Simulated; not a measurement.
# LiPd2N3: a trial structure relaxed, part 2 of 2

Where does this trial cell of LiPd2N3 go when cell and atoms are let free?

DFT PBE, scalar-relativistic, plane waves, PAW.

### 4 A loose first relaxation

input.yaml

```yaml
crystal:
  lattice:
    - [3.2634602, 0.0, 0.0]
    - [-1.6317301, 2.82623944, 0.0]
    - [0.0, 0.0, 8.09792609]
  atoms:
    - { symbol: Li, position: [0.0, 0.0, 0.5] }
    - { symbol: Pd, position: [0.33333333, 0.66666667, 0.82713503] }
    - { symbol: Pd, position: [0.66666667, 0.33333333, 0.17286497] }
    - { symbol: "N", position: [0.33333333, 0.66666667, 0.34809199] }
    - { symbol: "N", position: [0.66666667, 0.33333333, 0.65190801] }
    - { symbol: "N", position: [0.0, 0.0, 0.0] }
basis:
  ecutwfc: 420
kpoints:
  mp_grid: { grid: [6, 6, 2] }
hamiltonian:
  xc: pbe
scf:
  occupations: { method: gaussian, width: 0.1 }
  lower_state_search: "off"
output:
  forces: true
  stress: true
  eigenvalues: true
relax:
  adjacent_minimum: "off"
  f_tol: 0.04
  max_steps: 70
  cell: { stress_tol: 0.4 }
```

Started as:

```console
$ dft run input.yaml --threads 1 --pin off --max-ram 2560MiB --backend cpu --events-out ev --progress --plain --runs-dir out
```

Log:

```text
Warning: RAYON_NUM_THREADS=1 ignored (pool sized by the plan → 1); use --threads N
Engine: dft, x86_64-unknown-linux-gnu
Pseudopotentials: kind: paw
Pseudopotential: Li, paw, valence charge 3, recommended cutoff 420 eV (normal), Li.paw
Pseudopotential: Pd, paw, valence charge 18, recommended cutoff 420 eV (normal), Pd.paw
Pseudopotential: N, paw, valence charge 5, recommended cutoff 420 eV (normal), N.paw
Functional definition: PBE
  parameter kappa = 0.804
  parameter beta = 0.06672455060314922
  exchange = pbe_x(kappa = kappa, mu = beta*pi^2/3)
  correlation = pbe_c(beta = beta)
Crystal: 6 atoms, lattice volume = 74.690 Å³
Basis set: ecut = 420 eV, 1515 PW (Γ), exchange–correlation on 48×48×120 points (8 copies of the dense FFT grid, shifted against one another)
Bands: 33, of which v1, the nominal top of the filled ones, is band 27 counted from 1 (26 counted from 0)
Symmetry: 12 space group operations
Space group: P-3m1 (ITA 164), of the structure as read, at distance tolerance 4.2e-5 Å
k-points: 14 of 72
Non-local potential: Li, projectors of the file, l = 0: 3, l = 1: 2, l = 2: 1
Non-local potential: Pd, projectors of the file, l = 0: 2, l = 1: 2, l = 2: 2, l = 3: 1
Non-local potential: N, projectors of the file, l = 0: 2, l = 1: 2, l = 2: 1
PAW form: soft (Blöchl's): semilocal exchange-correlation on the pseudo side does not see the compensation charge
PAW one-centre angular grid: Li, 110 points (default); XC on 64 Gauss nodes
PAW one-centre angular grid: Pd, 590 points (default); XC on 64 Gauss nodes
PAW one-centre angular grid: N, 110 points (default); XC on 64 Gauss nodes
Initial density: superposition of atomic densities (neutral atoms: chi_scale 0, normalization atom), corrected by the library's trained network
Initial wavefunctions: pseudopotential atomic-orbital guess
Functional: x = pbe(κ = 0.804, μ = 0.2195149727645171), c = pbe(β = 0.06672455060314922)
SCF iter   1: F=—  HF=-15295.894162 eV  |F-HF|=—  |Δ(HF+E_count)|=         —  Δρ=1.89e-2  dr2=5.45e-1  ethr=1.77e-3  ⟨swp⟩=5.1  Hψ=1805  notcnv=0
preconditioner: auto → Resta (q_TF=auto, 2.585 Å⁻¹)  ε∞=13.3  [insulator: Δε(μ)=0.187 eV  Ē_g=7.350 eV  σ=0.100 eV  W_gap=0.65  n_scr=24 (ndim 8)  ℏωp=25.8 eV  f_vac=0.000  D(μ)=2.96/eV (n_scr^D=24)  ε∞_Penn≈13.3]
SCF iter   2: F=—  HF=-15295.865656 eV  |F-HF|=—  |Δ(HF+E_count)|=   2.85e-2  Δρ=9.08e-3  dr2=1.44e-1  ethr=1.01e-3  ⟨swp⟩=1.0  Hψ=574  notcnv=0
SCF iter   3: F=—  HF=-15295.855712 eV  |F-HF|=—  |Δ(HF+E_count)|=   9.94e-3  Δρ=7.79e-4  dr2=4.15e-4  ethr=2.67e-4  ⟨swp⟩=1.1  Hψ=446  notcnv=0  defer=1
SCF iter   4: F=—  HF=-15295.855791 eV  |F-HF|=—  |Δ(HF+E_count)|=   7.98e-5  Δρ=1.98e-4  dr2=2.13e-5  ethr=7.69e-7  ⟨swp⟩=2.1  Hψ=695  notcnv=0  defer=1
SCF iter   5: F=—  HF=-15295.855798 eV  |F-HF|=—  |Δ(HF+E_count)|=   6.07e-6  Δρ=6.40e-5  dr2=3.57e-6  ethr=3.95e-8  ⟨swp⟩=2.3  Hψ=720  notcnv=0  defer=2
SCF iter   6: F=—  HF=-15295.855798 eV  |F-HF|=—  |Δ(HF+E_count)|=   1.77e-7  Δρ=1.90e-5  dr2=2.81e-7  ethr=6.61e-9  ⟨swp⟩=2.4  Hψ=705  notcnv=0  defer=2
SCF iter   7: F=-15295.855798 eV  HF=-15295.855798 eV  |F-HF|=1.25e-8  |Δ(HF+E_count)|=   1.77e-8  Δρ=6.12e-6  dr2=3.12e-8  ethr=1.85e-10  ⟨swp⟩=8.6  Hψ=1802  notcnv=0
SCF 1 converged in 7 iterations: F = -15295.855798 eV  dr2 = 3.12e-8
relax step   1: F+E_penalty+E_count = -15295.85579765 eV  Δ(F+E_penalty+E_count) = +0.000e0 eV  max|allowed force component| = 3.095e0 eV/Å  Δτ_max = 0.0000 Å  P = -25.948 GPa  Ω = 74.690 Å³  (7 SCF iters, dr2 threshold 1.00e-7 eV, accepted)
Crystal: 6 atoms, lattice volume = 65.649 Å³
Basis set: ecut = 420 eV, 1261 PW (Γ), exchange–correlation on 48×48×120 points (8 copies of the dense FFT grid, shifted against one another)
Initial density: handed on by an earlier stage of this run
Initial wavefunctions: those handed on with the density
SCF iter   1: F=—  HF=-15298.926669 eV  |F-HF|=—  |Δ(HF+E_count)|=         —  Δρ=8.40e-2  dr2=7.87e0  ethr=3.10e-3  ⟨swp⟩=5.1  Hψ=1544  notcnv=0
preconditioner: auto → Resta (q_TF=auto, 2.641 Å⁻¹)  ε∞=11.3  [insulator: Δε(μ)=0.515 eV  Ē_g=8.560 eV  σ=0.100 eV  W_gap=1.00  n_scr=24 (ndim 8)  ℏωp=27.5 eV  f_vac=0.000  D(μ)=0.00/eV (n_scr^D=0)  ε∞_Penn≈11.3]
SCF iter   2: F=—  HF=-15298.240430 eV  |F-HF|=—  |Δ(HF+E_count)|=   6.86e-1  Δρ=3.70e-2  dr2=1.94e0  ethr=3.10e-3  ⟨swp⟩=2.0  Hψ=633  notcnv=0  defer=23
SCF iter   3: F=—  HF=-15298.018152 eV  |F-HF|=—  |Δ(HF+E_count)|=   2.22e-1  Δρ=6.84e-3  dr2=2.41e-2  ethr=3.10e-3  ⟨swp⟩=2.0  Hψ=498  notcnv=0  defer=23
SCF iter   4: F=—  HF=-15298.017644 eV  |F-HF|=—  |Δ(HF+E_count)|=   5.08e-4  Δρ=1.29e-3  dr2=1.73e-3  ethr=4.46e-5  ⟨swp⟩=2.7  Hψ=782  notcnv=0  defer=19
SCF iter   5: F=—  HF=-15298.017367 eV  |F-HF|=—  |Δ(HF+E_count)|=   2.78e-4  Δρ=4.02e-4  dr2=2.47e-4  ethr=3.21e-6  ⟨swp⟩=2.1  Hψ=613  notcnv=0  defer=19
SCF iter   6: F=—  HF=-15298.017349 eV  |F-HF|=—  |Δ(HF+E_count)|=   1.80e-5  Δρ=1.47e-4  dr2=2.15e-5  ethr=4.57e-7  ⟨swp⟩=2.2  Hψ=664  notcnv=0  defer=19
SCF iter   7: F=—  HF=-15298.017348 eV  |F-HF|=—  |Δ(HF+E_count)|=   4.21e-7  Δρ=6.48e-5  dr2=2.82e-6  ethr=3.98e-8  ⟨swp⟩=2.0  Hψ=710  notcnv=0  defer=19
SCF iter   8: F=-15298.017348 eV  HF=-15298.017348 eV  |F-HF|=2.54e-8  |Δ(HF+E_count)|=   1.47e-7  Δρ=1.06e-5  dr2=6.63e-8  ethr=1.11e-9  ⟨swp⟩=9.4  Hψ=1883  notcnv=0
SCF 2 converged in 8 iterations: F = -15298.017348 eV  dr2 = 6.63e-8
relax step   2: F+E_penalty+E_count = -15298.01734792 eV  Δ(F+E_penalty+E_count) = -2.162e0 eV  max|allowed force component| = 1.502e0 eV/Å  Δτ_max = 0.1587 Å  P = -14.681 GPa  Ω = 65.649 Å³  energy of the carried Pulay correction = +2.100e-2 eV  (8 SCF iters, dr2 threshold 6.00e-7 eV, accepted)
Crystal: 6 atoms, lattice volume = 58.016 Å³
Basis set: ecut = 420 eV, 1093 PW (Γ), exchange–correlation on 48×48×120 points (8 copies of the dense FFT grid, shifted against one another)
SCF iter   1: F=—  HF=-15298.838443 eV  |F-HF|=—  |Δ(HF+E_count)|=         —  Δρ=7.11e-2  dr2=4.41e0  ethr=3.10e-3  ⟨swp⟩=5.3  Hψ=1605  notcnv=0
preconditioner: auto → Resta (q_TF=auto, 2.696 Å⁻¹)  ε∞=9.9  [insulator: Δε(μ)=0.777 eV  Ē_g=9.807 eV  σ=0.100 eV  W_gap=1.00  n_scr=24 (ndim 8)  ℏωp=29.3 eV  f_vac=0.000  D(μ)=0.00/eV (n_scr^D=0)  ε∞_Penn≈9.9]
SCF iter   2: F=—  HF=-15298.342809 eV  |F-HF|=—  |Δ(HF+E_count)|=   4.96e-1  Δρ=3.20e-2  dr2=1.14e0  ethr=3.10e-3  ⟨swp⟩=2.0  Hψ=634  notcnv=0  defer=22
SCF iter   3: F=—  HF=-15298.181097 eV  |F-HF|=—  |Δ(HF+E_count)|=   1.62e-1  Δρ=5.31e-3  dr2=1.55e-2  ethr=2.12e-3  ⟨swp⟩=2.5  Hψ=631  notcnv=0  defer=24
SCF iter   4: F=—  HF=-15298.178356 eV  |F-HF|=—  |Δ(HF+E_count)|=   2.74e-3  Δρ=8.24e-4  dr2=1.21e-3  ethr=2.86e-5  ⟨swp⟩=2.7  Hψ=809  notcnv=0  defer=23
SCF iter   5: F=—  HF=-15298.178152 eV  |F-HF|=—  |Δ(HF+E_count)|=   2.04e-4  Δρ=2.85e-4  dr2=1.02e-4  ethr=2.24e-6  ⟨swp⟩=2.1  Hψ=521  notcnv=0  defer=23
SCF iter   6: F=—  HF=-15298.178130 eV  |F-HF|=—  |Δ(HF+E_count)|=   2.19e-5  Δρ=8.49e-5  dr2=5.13e-6  ethr=1.89e-7  ⟨swp⟩=2.1  Hψ=641  notcnv=0  defer=23
SCF iter   7: F=-15298.178130 eV  HF=-15298.178130 eV  |F-HF|=5.43e-8  |Δ(HF+E_count)|=   3.44e-7  Δρ=1.57e-5  dr2=1.06e-7  ethr=1.11e-9  ⟨swp⟩=9.9  Hψ=1933  notcnv=0
SCF 3 converged in 7 iterations: F = -15298.178130 eV  dr2 = 1.06e-7
relax step   3: F+E_penalty+E_count = -15298.17813012 eV  Δ(F+E_penalty+E_count) = -1.608e-1 eV  max|allowed force component| = 1.574e0 eV/Å  Δτ_max = 0.1570 Å  P = +15.590 GPa  Ω = 58.016 Å³  energy of the carried Pulay correction = +4.097e-2 eV  (7 SCF iters, dr2 threshold 6.00e-7 eV, accepted)
[... 12 lines left out ...]
relax step   4: F+E_penalty+E_count = -15298.39520387 eV  Δ(F+E_penalty+E_count) = -2.171e-1 eV  max|allowed force component| = 2.910e-1 eV/Å  Δτ_max = 0.0631 Å  P = -0.208 GPa  Ω = 61.086 Å³  energy of the carried Pulay correction = +3.267e-2 eV  (7 SCF iters, dr2 threshold 6.00e-7 eV, accepted)
[... 11 lines left out ...]
relax step   5: F+E_penalty+E_count = -15298.39916942 eV  Δ(F+E_penalty+E_count) = -3.966e-3 eV  max|allowed force component| = 4.263e-2 eV/Å  Δτ_max = 0.0097 Å  P = +0.106 GPa  Ω = 61.140 Å³  energy of the carried Pulay correction = +3.252e-2 eV  (6 SCF iters, dr2 threshold 6.00e-7 eV, accepted)
[... 13 lines left out ...]
relax step   6: F+E_penalty+E_count = -15298.39937800 eV  Δ(F+E_penalty+E_count) = -2.086e-4 eV  max|allowed force component| = 3.571e-2 eV/Å  Δτ_max = 0.0002 Å  P = +0.107 GPa  Ω = 61.142 Å³  energy of the carried Pulay correction = +3.252e-2 eV  (6 SCF iters, dr2 threshold 6.00e-7 eV, accepted)
[... 12 lines left out ...]
relax step   7: F+E_penalty+E_count = -15298.39965988 eV  Δ(F+E_penalty+E_count) = -2.819e-4 eV  max|allowed force component| = 1.286e-3 eV/Å  Δτ_max = 0.0051 Å  P = +0.066 GPa  Ω = 61.249 Å³  energy of the carried Pulay correction = +3.224e-2 eV  (6 SCF iters, dr2 threshold 6.00e-7 eV, accepted)
Basis set: ecut = 420 eV, 1189 PW (Γ), exchange–correlation on 48×48×108 points (8 copies of the dense FFT grid, shifted against one another)
Initial wavefunctions: pseudopotential atomic-orbital guess (no wavefunctions were taken with the density)
iter 1 solved again at ethr=1.92e-7 eV; its pass at ethr=3.10e-3 eV (dr2=1.03e-4 eV) is discarded
SCF iter   1: F=—  HF=-15298.381965 eV  |F-HF|=—  |Δ(HF+E_count)|=         —  Δρ=7.56e-4  dr2=5.37e-5  ethr=1.92e-7  ⟨swp⟩=3.0  Hψ=2829  notcnv=0
preconditioner: auto → Resta (q_TF=auto, 2.672 Å⁻¹)  ε∞=10.2  [insulator: Δε(μ)=0.323 eV  Ē_g=9.405 eV  σ=0.100 eV  W_gap=0.98  n_scr=24 (ndim 8)  ℏωp=28.5 eV  f_vac=0.000  D(μ)=0.10/eV (n_scr^D=0)  ε∞_Penn≈10.2]
SCF iter   2: F=—  HF=-15298.382031 eV  |F-HF|=—  |Δ(HF+E_count)|=   6.65e-5  Δρ=3.86e-4  dr2=1.18e-5  ethr=9.94e-8  ⟨swp⟩=2.2  Hψ=827  notcnv=0
SCF iter   3: F=—  HF=-15298.382057 eV  |F-HF|=—  |Δ(HF+E_count)|=   2.59e-5  Δρ=5.16e-5  dr2=3.75e-7  ethr=2.18e-8  ⟨swp⟩=2.0  Hψ=714  notcnv=0
SCF iter   4: F=—  HF=-15298.382058 eV  |F-HF|=—  |Δ(HF+E_count)|=   1.04e-6  Δρ=6.65e-6  dr2=1.15e-8  ethr=6.94e-10  ⟨swp⟩=2.4  Hψ=772  notcnv=0
iter 5 did not close the SCF: its close was put off for the readings that it lacked (scf_convergence_deferred on its scf_iter line)
SCF iter   5: F=-15298.382058 eV  HF=-15298.382058 eV  |F-HF|=1.17e-9  |Δ(HF+E_count)|=   2.39e-9  Δρ=1.11e-6  dr2=1.56e-9  ethr=2.12e-11  ⟨swp⟩=2.0  Hψ=665  notcnv=0
SCF iter   6: F=-15298.382058 eV  HF=-15298.382058 eV  |F-HF|=6.37e-11  |Δ(HF+E_count)|=  2.29e-10  Δρ=2.61e-7  dr2=1.16e-10  ethr=2.89e-12  ⟨swp⟩=2.2  Hψ=1293  notcnv=0
SCF 8 converged in 6 iterations: F = -15298.382058 eV  dr2 = 1.16e-10
relax step   8: F+E_penalty+E_count = -15298.38205822 eV  Δ(F+E_penalty+E_count) = +1.760e-2 eV  max|allowed force component| = 3.753e-3 eV/Å  Δτ_max = 0.0000 Å  P = -0.253 GPa  Ω = 61.249 Å³  stress off target by 2.53e-1 GPa  SCF on the basis re-selected at this cell (its energy is not comparable with the rows above)  (6 SCF iters)
basis re-selected at this cell: Δ(F+E_penalty+E_count) = +1.760e-2 eV, ΔP = -0.319 GPa vs the last step (what re-selecting the basis moved, of the pressure what is left beyond the Pulay correction that the steps carried, after the strain that the cell walked since its last selection, with what the two solves' SCF thresholds leave and, on support functions, any second-order correction that the steps lacked; it is no measure of the basis error at this ecutwfc). The dense FFT grid was sized anew with the basis: this SCF ran on 24×24×54 points, the steps before it on 24×24×60, so part of this shift can come from that change (see relax.cell in the input reference). This SCF's stress stands 2.53e-1 GPa from its target on what of the cell is left free (relax.cell.stress_tol is 4.00e-1 GPa) and its largest allowed force component is 3.75e-3 eV/Å (relax.f_tol is 4.00e-2 eV/Å): within both
SCF converged after 6 iterations
Free energy (F): -15298.382058 eV
Harris-Foulkes:  -15298.382058 eV  (|F-HF|=6.37e-11)
Internal energy: -15298.381558 eV  (E = F + TS)
E sigma→0 (E₀):  -15298.381808 eV
Entropy (-TS):   -0.000500 eV (-0.083 meV/atom)
Fermi energy:    13.561432 eV
--- Per-component energies (eV) ---
  E_band       = -524.790981
  E_kinetic    = 1424.910381
  E_local      = -6225.975009  (includes V_loc(G=0)·N_el)
  E_nonlocal   = 535.943507
  E_hartree    = 2561.423689
  E_xc         = -525.771561
  E_vxc        = -662.939613  (∫ρ·V_xc dr)
  E_paw        = -7897.096654  (= ΣΔE_a)
  E_vpaw       = -719.577713  (= ΣTr[D̂ρ^β])
  E_aug_tail   = 0.000653  (compensation charges beyond the density's cutoff)
  E_ewald      = -5171.816566
  E_smearing   = -0.000500  (= −TS)
  E_closure    = 0.000000  (closes the sum)
  Σ components = -15298.382058   (vs F -15298.382058, Δ=0.00e0)
--- Forces (eV/Å), atoms counted from 1 ---
  atom   1  Li     0.00000000    -0.00000000     0.00000000
  atom   2  Pd     0.00000000     0.00000000     0.00243866
  atom   3  Pd     0.00000000    -0.00000000    -0.00243866
  atom   4  N      0.00000000    -0.00000000     0.00375268
  atom   5  N      0.00000000     0.00000000    -0.00375268
  atom   6  N     -0.00000000    -0.00000000     0.00000000
  max |Σ_I F_I| component: 1.85e-17 eV/Å
--- Stress (GPa, compression-positive) ---
       -0.252268       0.000000      -0.000000
        0.000000      -0.252268      -0.000000
        0.000000      -0.000000      -0.253425
  P = ⅓ Tr σ = -0.2527 GPa (-2.527 kbar)
--- Band table (eV; the first three rows and the last of 14) ---
  k-point 0: bands = ["-72.4173", "-72.4139", "-38.0820", "-38.0783", "-38.0783", "-38.0738", "-38.0738", "-38.0381", "-31.5796", "-2.4560", "-1.3783", "-0.4527", "6.7186", "7.2201", "7.2201", "7.5519", "7.9917", "7.9917", "9.8233", "9.8233", "10.3025", "10.3025", "11.6428", "11.8892", "12.7069", "12.7069", "13.2992", "14.8713", "14.8713", "16.4569", "16.4569", "18.9599", "20.8018"]
  k-point 1: bands = ["-72.4173", "-72.4139", "-38.0820", "-38.0783", "-38.0783", "-38.0738", "-38.0738", "-38.0382", "-31.5796", "-2.3837", "-1.5830", "-0.2875", "6.2781", "7.2119", "7.2119", "8.0042", "8.0042", "8.1191", "9.8272", "9.8272", "10.3023", "10.3023", "11.3685", "12.3402", "12.6676", "12.6676", "12.8191", "14.9216", "14.9216", "16.4469", "16.4469", "19.5426", "20.6366"]
  k-point 2: bands = ["-72.4149", "-72.4119", "-38.1069", "-38.1019", "-38.0858", "-38.0798", "-38.0747", "-38.0360", "-31.5760", "-2.0678", "-1.1643", "-0.5364", "6.7781", "7.1004", "7.4564", "7.7183", "8.1215", "8.1682", "9.1470", "9.5004", "10.1191", "10.3402", "11.5795", "12.1607", "12.6242", "12.9570", "12.9693", "14.6105", "14.6865", "15.4143", "16.3098", "20.0742", "21.9063"]
  k-point 13: bands = ["-72.4055", "-72.4055", "-38.1571", "-38.1566", "-38.1566", "-38.1448", "-38.0406", "-38.0406", "-31.5636", "-0.5491", "-0.5376", "-0.5376", "7.1295", "7.1295", "7.2926", "7.3700", "7.7303", "9.2505", "9.2505", "9.6086", "9.6086", "10.6048", "10.8311", "10.8311", "12.2751", "12.5764", "12.5764", "14.2419", "14.4365", "14.4365", "15.9394", "22.6462", "22.6462"]
--- Relaxed structure (7 steps of the walk, 7 accepted, 1 SCFs on fresh bases) ---
  F+E_penalty+E_count = -15298.38205822 eV   max|allowed force component| = 3.753e-3 eV/Å   (the final SCF, on the basis selected at the relaxed cell)
  cell:  # Å, volume = 61.2491 Å³
    - [3.047495121749698, 0.0, 0.0]
    - [-1.523747560874849, 2.639208193344389, -1.1029295892305234e-32]
    - [0.0, -3.160185996169084e-32, 7.615233542796769]
  atoms:
    - { symbol: Li, position: [3.0596148095097717e-34, 1.1357435596820609e-34, 0.5] }
    - { symbol: Pd, position: [0.3333333333333333, 0.6666666666666666, 0.8257723871419141] }
    - { symbol: Pd, position: [0.6666666666666666, 0.3333333333333333, 0.17422761285808605] }
    - { symbol: N, position: [0.3333333333333333, 0.6666666666666666, 0.3151010776036341] }
    - { symbol: N, position: [0.6666666666666666, 0.3333333333333333, 0.6848989223963661] }
    - { symbol: N, position: [-3.2081601885392854e-34, -7.268758781965246e-34, 5.533971204233049e-19] }
```

Run time: 15 s. Hardware: 1 thread of Intel Xeon Platinum 8223CL at 3.00GHz (Skylake/Cascade Lake), shared host; peak memory 0.41 GiB.

Step by step:

| step | energy from step 1 (eV/cell) | largest force component (eV/Å) | pressure (GPa) | volume (Å³) |
| --- | --- | --- | --- | --- |
| 1 | 0.0000 | 3.0950 | -25.95 | 74.69 |
| 2 | -2.1615 | 1.5016 | -14.68 | 65.65 |
| 3 | -2.3223 | 1.5743 | 15.59 | 58.02 |
| 4 | -2.5394 | 0.2910 | -0.21 | 61.09 |
| 5 | -2.5434 | 0.0426 | 0.11 | 61.14 |
| 6 | -2.5436 | 0.0357 | 0.11 | 61.14 |
| 7 | -2.5439 | 0.0013 | 0.07 | 61.25 |
| 8 | -2.5263 | 0.0038 | -0.25 | 61.25 |

Step 1 is the start. Step 8 repeats the geometry before it on a plane-wave basis chosen anew for that cell, so its energy need not be comparable with the rows above.

|  | before | after | change |
| --- | --- | --- | --- |
| a (Å) | 3.263 | 3.047 | -6.6 % |
| b (Å) | 3.263 | 3.047 | -6.6 % |
| c (Å) | 8.098 | 7.615 | -6.0 % |
| volume (Å³/atom) | 12.45 | 10.21 | -18.0 % |
| shortest distance (Å) | 2.250 | 2.061 | -8.4 % |
| space group (0.01 Å) | P-3m1 | P-3m1 | same |

The run keeps the 12 symmetry operations of the start, so it could not have lowered the symmetry.

### 5 Full relaxation

The end of the coarse run is made exact in the group found at a tolerance of 0.06 Å and reduced to its primitive cell.

input.yaml

```yaml
crystal:
  lattice:
    - [3.0474951217, 0.0, 0.0]
    - [-1.5237475609, 2.6392081933, 0.0]
    - [0.0, 0.0, 7.6152335428]
  atoms:
    - { symbol: Li, position: [0.0, 0.0, 0.5] }
    - { symbol: Pd, position: [0.3333333333, 0.6666666667, 0.8257723871] }
    - { symbol: Pd, position: [0.6666666667, 0.3333333333, 0.1742276129] }
    - { symbol: "N", position: [0.3333333333, 0.6666666667, 0.3151010776] }
    - { symbol: "N", position: [0.6666666667, 0.3333333333, 0.6848989224] }
    - { symbol: "N", position: [0.0, 0.0, 0.0] }
basis:
  ecutwfc: 420
kpoints:
  mp_grid: { grid: [12, 12, 6] }
hamiltonian:
  xc: pbe
scf:
  occupations: { method: gaussian, width: 0.02 }
output:
  forces: true
  stress: true
  eigenvalues: true
relax:
  adjacent_minimum: "off"
  f_tol: 0.01
  max_steps: 80
  cell: { stress_tol: 0.05 }
```

Started as:

```console
$ dft run input.yaml --threads 1 --pin off --max-ram 2560MiB --backend cpu --events-out ev --progress --plain --runs-dir out
```

Log (excerpt; [...] marks lines left out):

```text
Warning: RAYON_NUM_THREADS=1 ignored (pool sized by the plan → 1); use --threads N
[...]
Pseudopotentials: kind: paw
Pseudopotential: Li, paw, valence charge 3, recommended cutoff 420 eV (normal), Li.paw
Pseudopotential: Pd, paw, valence charge 18, recommended cutoff 420 eV (normal), Pd.paw
Pseudopotential: N, paw, valence charge 5, recommended cutoff 420 eV (normal), N.paw
Functional definition: PBE
[...]
Crystal: 6 atoms, lattice volume = 61.249 Å³
Basis set: ecut = 420 eV, 1189 PW (Γ), exchange–correlation on 48×48×108 points (8 copies of the dense FFT grid, shifted against one another)
Bands: 33, of which v1, the nominal top of the filled ones, is band 27 counted from 1 (26 counted from 0)
Symmetry: 12 space group operations
Space group: P-3m1 (ITA 164), of the structure as read, at distance tolerance 3.9e-5 Å
k-points: 100 of 864
[...]
--- Band table (eV; the first three rows and the last of 100) ---
[...]
--- Relaxed structure (3 steps of the walk, 3 accepted, 1 SCFs on fresh bases) ---
  F+E_penalty+E_count = -15298.38298249 eV   max|allowed force component| = 5.328e-4 eV/Å   (the final SCF, on the basis selected at the relaxed cell)
  cell:  # Å, volume = 61.1454 Å³
    - [3.045415067073232, 2.884785650180259e-11, -3.9549543879459975e-19]
    - [-1.5227075335615992, 2.637406813138886, 1.9774771939730289e-19]
    - [-9.882838236845742e-19, -9.35530853265288e-30, 7.612722215779113]
  atoms:
    - { symbol: Li, position: [0.0, -1.9827077004676774e-35, 0.5] }
    - { symbol: Pd, position: [0.33333333333333337, 0.6666666666666666, 0.8257309741447639] }
    - { symbol: Pd, position: [0.6666666666666666, 0.3333333333333333, 0.1742690258552361] }
    - { symbol: N, position: [0.33333333333333337, 0.6666666666666666, 0.3153709386236704] }
    - { symbol: N, position: [0.6666666666666666, 0.3333333333333333, 0.6846290613763297] }
    - { symbol: N, position: [-2.3571151810307276e-36, -6.524565276217736e-36, -4.745760220361588e-21] }
```

It took 32 s on 1 thread of Intel Xeon Platinum 8223CL at 3.00GHz (Skylake/Cascade Lake), shared host; peak memory 0.52 GiB.

Relaxation path:

```csv
step,energy from step 1 (eV/cell),largest force component (eV/Å),pressure (GPa),volume (Å³)
1,0.0000,0.0200,-0.24,61.25
2,-0.0004,0.0071,-0.02,61.16
3,-0.0004,0.0005,0.00,61.15
4,-0.0001,0.0005,-0.01,61.15
```

Step 1 is the start. Step 4 repeats the geometry before it on a plane-wave basis chosen anew for that cell, so its energy need not be comparable with the rows above.

|  | before | after | change |
| --- | --- | --- | --- |
| a (Å) | 3.047 | 3.045 | -0.1 % |
| b (Å) | 3.047 | 3.045 | -0.1 % |
| c (Å) | 7.615 | 7.613 | 0.0 % |
| volume (Å³/atom) | 10.21 | 10.19 | -0.2 % |
| shortest distance (Å) | 2.061 | 2.060 | 0.0 % |
| space group (0.01 Å) | P-3m1 | P-3m1 | same |

The run keeps the 12 symmetry operations of the start, so it could not have lowered the symmetry.

### 6 Summary of results

This closing draws on all 2 parts. Changes of volume or cell count from the first structure of part 1.

| quantity | value |
| --- | --- |
| symmetry at the end (tolerance 0.02 Å) | space group P-3m1 (No. 164) |
| conventional cell | a = 3.045 Å, b = 3.045 Å, c = 7.613 Å, α = 90.00°, β = 90.00°, γ = 120.00° |
| volume | 10.19 Å³/atom |
| energy over the elements (uncorrected; H, N, O, F and Cl as molecules) | +0.67 eV/atom |
| gap on the mesh | 0.23 eV |

**Reading.** The space group P-3m1 (No. 164) is kept, and the volume per atom shrinks by 18.1 % from the first guess. With a positive formation energy it can't be a ground state. No finished test with a distortion of lower symmetry is shown, so the end may be a saddle point. Other magnetic orders were not searched.

Counted by bands, a gap of 0.03 eV stays open on the mesh in one run that reads as metallic: the smearing reaches across it.
